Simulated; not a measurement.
# YVSe2O8: the cost of one run

Program: an electronic-structure code. Level of theory: DFT, PBE, plane-wave PAW, default files, scalar-relativistic, as far as a step names no other. These are calculated values, not measurements.

1 further run of the same task is left out (it didn't finish).

**1. The structure to begin with**

Symmetry: Aem2, No. 39, orthorhombic system. Conventional cell: a = 10.404 Å, b = 7.590 Å, c = 7.834 Å, α = 90.00°, β = 90.00°, γ = 90.00°. Around Y (site symmetry 2) lie 8 O at 2.33 to 2.39 Å. V (site symmetry 2) has 5 O at 1.62 to 1.95 Å as nearest neighbours. Around Se (site symmetry m) lie 3 O at 1.72 to 1.76 Å. Around Se (site symmetry m) lie 3 O at 1.73 to 1.75 Å. O (site symmetry 1) is surrounded by 1 Se at 1.76 Å and 1 V at 1.95 Å. Around O (site symmetry 2) lie 1 V at 1.62 Å. Around O (site symmetry m) lie 2 V at 1.95 Å. O (site symmetry m) has 1 Se at 1.72 Å and 2 Y at 2.35 Å as nearest neighbours. Only part of the 10 independent sites is listed.

As a file:

```
Y V Se O
1.0
    10.40360    0.00000    0.00000
     0.00000    3.79520    3.91705
     0.00000   -3.79520    3.91705
Y V Se O
2 2 4 16
Direct
  0.50000 0.34219 0.34219
  0.50000 0.84219 0.84219
  0.00000 0.35586 0.35586
  0.00000 0.85586 0.85586
  0.22375 0.44387 0.94387
  0.77625 0.94387 0.44387
  0.29521 0.90862 0.40862
  0.70479 0.40862 0.90862
  0.17834 0.38187 0.25017
  0.82166 0.25017 0.38187
  0.82166 0.88187 0.75017
  0.17834 0.75017 0.88187
  0.00000 0.56231 0.56231
  0.00000 0.06231 0.06231
  0.03473 0.07426 0.57426
  0.96527 0.57426 0.07426
  0.38098 0.51031 0.01031
  0.61902 0.01031 0.51031
  0.36339 0.11281 0.61281
  0.63661 0.61281 0.11281
  0.38642 0.66175 0.51347
  0.61358 0.51347 0.66175
  0.61358 0.16175 0.01347
  0.38642 0.01347 0.16175
```

The earlier run gave: gap on the mesh 1.02 eV, largest force 0.019 eV/Å, pressure 0.6 GPa.

Like atoms gathered into sites:

| site | atoms | first shell | V_zz (10²¹ V/m²) | η | C_Q (MHz) |
| --- | --- | --- | --- | --- | --- |
| Y | 1, 2 | 8 O at 2.33–2.39 Å | 3.07 | 0.38 | – |
| V | 3, 4 | 5 O at 1.62–1.95 Å | 3.30 | 0.10 | -4.15 (⁵¹V) |
| Se5 | 5, 6 | 3 O at 1.72–1.76 Å | -32.6 | 0.05 | – |
| Se7 | 7, 8 | 3 O at 1.73–1.75 Å | -34.9 | 0.02 | – |
| O9 | 9, 10, 11, 12 | 1 Se at 1.76 Å, 1 V at 1.95 Å, angle 123° | 12.79 | 0.37 | -7.91 (¹⁷O) |
| O13 | 13, 14 | 1 V at 1.62 Å; also 1 V at 2.30 Å | -1.35 | 0.76 | 0.835 (¹⁷O) |
| O15 | 15, 16 | 2 V at 1.95 Å, angle 154°; also 2 Se at 2.88–3.00 Å | -7.19 | 0.38 | 4.45 (¹⁷O) |
| O17 | 17, 18 | 1 Se at 1.72 Å; also 2 Y at 2.35 Å | 14.63 | 0.21 | -9.05 (¹⁷O) |
| O19 | 19, 20 | 1 Se at 1.75 Å; also 2 Y at 2.38 Å | 13.54 | 0.15 | -8.38 (¹⁷O) |
| O21 | 21, 22, 23, 24 | 1 Se at 1.73 Å; also 2 Y at 2.33–2.39 Å | 12.99 | 0.22 | -8.03 (¹⁷O) |

C_Q = eQV_zz/h, which is 24.18 MHz for Q = 1 b and V_zz = 10²¹ V/m²; η = (V_xx − V_yy)/V_zz. Q values from Pyykkö, Mol. Phys. 116, 1328 (2018). A dash under C_Q marks elements without a common quadrupolar isotope.

**2. Trying other settings (basis.ecutrho_ratio = 8, scf.eigensolver.kind = davidson, crystal.symmetry = detect: false)**

Input file input.yaml:

```yaml
crystal:
  lattice:
    - [10.4036, 0.0, 0.0]
    - [0.0, 3.7952, 3.91705]
    - [0.0, -3.7952, 3.91705]
  atoms:
    - { symbol: "Y", position: [0.5, 0.3421898409, 0.3421898409] }
    - { symbol: "Y", position: [0.5, 0.8421898409, 0.8421898409] }
    - { symbol: V, position: [0.0, 0.3558635686, 0.3558635686] }
    - { symbol: V, position: [0.0, 0.8558635686, 0.8558635686] }
    - { symbol: Se, position: [0.2237463823, 0.4438687044, 0.9438687044] }
    - { symbol: Se, position: [0.7762536177, 0.9438687044, 0.4438687044] }
    - { symbol: Se, position: [0.2952103197, 0.9086209655, 0.4086209655] }
    - { symbol: Se, position: [0.7047896803, 0.4086209655, 0.9086209655] }
    - { symbol: O, position: [0.1783418232, 0.3818662234, 0.2501666004] }
    - { symbol: O, position: [0.8216581768, 0.2501666004, 0.3818662234] }
    - { symbol: O, position: [0.8216581768, 0.8818662234, 0.7501666004] }
    - { symbol: O, position: [0.1783418232, 0.7501666004, 0.8818662234] }
    - { symbol: O, position: [0.0, 0.5623134532, 0.5623134532] }
    - { symbol: O, position: [0.0, 0.0623134532, 0.0623134532] }
    - { symbol: O, position: [0.0347339779, 0.0742605036, 0.5742605036] }
    - { symbol: O, position: [0.9652660221, 0.5742605036, 0.0742605036] }
    - { symbol: O, position: [0.3809761926, 0.5103102729, 0.0103102729] }
    - { symbol: O, position: [0.6190238074, 0.0103102729, 0.5103102729] }
    - { symbol: O, position: [0.3633934366, 0.1128140981, 0.6128140981] }
    - { symbol: O, position: [0.6366065634, 0.6128140981, 0.1128140981] }
    - { symbol: O, position: [0.3864241649, 0.661751112, 0.5134746571] }
    - { symbol: O, position: [0.6135758351, 0.5134746571, 0.661751112] }
    - { symbol: O, position: [0.6135758351, 0.161751112, 0.0134746571] }
    - { symbol: O, position: [0.3864241649, 0.0134746571, 0.161751112] }
  symmetry: { detect: false }
kpoints:
  mp_grid: { grid: [2, 4, 4] }
scf:
  occupations: { method: fermi_dirac, width: 0.02 }
  eigensolver: { kind: davidson }
hamiltonian:
  xc: pbe
  pseudopotentials: { kind: paw }
output:
  forces: true
  stress: true
  populations: true
  efg:
    quadrupole_moments_barn: { V: -0.052, O: -0.02558 }
    contact_densities: true
basis:
  ecutrho_ratio: 8
```

The run is started by

```
> dft run input.yaml --threads 4 --pin off --max-ram 8192MiB --backend cpu --events-out ev --progress --plain --runs-dir out
```

**Question.** How long does this run take on 4 threads of Arm Neoverse V2, shared host, and how much memory does it need?

About 43 s, with a peak of 1.7 GiB.
